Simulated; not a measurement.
# Cu2Ge3Mo: what a guessed cell relaxes into

Where does this trial cell of Cu2Ge3Mo go when cell and atoms are let free?

Method: DFT PBE, scalar-relativistic, plane waves, PAW.

### 1 The starting structure

It takes space group P6/mmm (No. 191, hexagonal). The conventional cell has a = 5.247 Å, b = 5.247 Å, c = 4.372 Å, α = 90.00°, β = 90.00°, γ = 120.00°. Cu (site symmetry -6m2) has 6 Ge at 2.66 Å and 3 Cu at 3.03 Å and 3 Mo at 3.03 Å as nearest neighbours. Ge (site symmetry mmm) has 4 Ge at 2.62 Å and 4 Cu at 2.66 Å as nearest neighbours. Mo (site symmetry 6/mmm) is surrounded by 6 Cu at 3.03 Å and 12 Ge at 3.41 Å.

Structure file:

```
Cu Ge Mo
1.0
     5.24698    0.00000    0.00000
    -2.62349    4.54401    0.00000
     0.00000    0.00000    4.37230
Cu Ge Mo
2 3 1
Direct
  0.33333 0.66667 0.00000
  0.66667 0.33333 0.00000
  0.50000 0.00000 0.50000
  0.00000 0.50000 0.50000
  0.50000 0.50000 0.50000
  0.00000 0.00000 0.00000
```

Recipe of the guess: species swapped into a database cell of HoCo3Cu2 (P6/mmm, No. 191), with Mo on the Ho sites and Ge on the Co sites. Its size is a rough estimate.

### 2 A first look at the guess

input.yaml

```yaml
crystal:
  lattice:
    - [5.24697545, 0.0, 0.0]
    - [-2.62348773, 4.54401403, 0.0]
    - [0.0, 0.0, 4.37230282]
  atoms:
    - { symbol: Cu, position: [0.33333333, 0.66666667, 0.0] }
    - { symbol: Cu, position: [0.66666667, 0.33333333, 0.0] }
    - { symbol: Ge, position: [0.5, 0.0, 0.5] }
    - { symbol: Ge, position: [0.0, 0.5, 0.5] }
    - { symbol: Ge, position: [0.5, 0.5, 0.5] }
    - { symbol: Mo, position: [0.0, 0.0, 0.0] }
basis:
  ecutwfc: 420
kpoints:
  mp_grid: { grid: [6, 6, 4] }
hamiltonian:
  xc: pbe
scf:
  occupations: { method: gaussian, width: 0.1 }
  lower_state_search: "off"
output:
  forces: true
  stress: true
  eigenvalues: true
```

On the command line:

```bash
$ dft run input.yaml --threads 1 --pin off --max-ram 2560MiB --backend cpu --events-out ev --progress --plain --runs-dir out
```

The program printed, cut to the lines that bear on the results:

```text
[...]
SCF converged after 8 iterations
Free energy (F): -31086.500997 eV
[...]
E sigma→0 (E₀):  -31086.482663 eV
Entropy (-TS):   -0.036668 eV (-6.111 meV/atom)
Fermi energy:    12.856647 eV
[...]
--- Forces (eV/Å), atoms counted from 1 ---
  atom   1  Cu    -0.00000000    -0.00000000     0.00000000
  atom   2  Cu     0.00000000     0.00000000    -0.00000000
  atom   3  Ge    -0.00000000     0.00000000     0.00000000
  atom   4  Ge    -0.00000000     0.00000000     0.00000000
  atom   5  Ge    -0.00000000    -0.00000000     0.00000000
  atom   6  Mo     0.00000000    -0.00000000     0.00000000
[...]
--- Stress (GPa, compression-positive) ---
       -2.105091      -0.000000      -0.000000
       -0.000000      -2.105091       0.000000
       -0.000000       0.000000     -10.961159
  P = ⅓ Tr σ = -5.0571 GPa (-50.571 kbar)
--- Band table (eV; the first three rows and the last of 21) ---
[...]
```

Wall time 5.7 s (1 thread of Arm Neoverse V2, shared host); peak memory 0.43 GiB.

The probe gives pressure -5.1 GPa, largest force 0.00 eV/Å, gap on this mesh none (metal). A guess like this is first relaxed loosely on the coarse mesh.

(Part 1 of 4 ends here.)
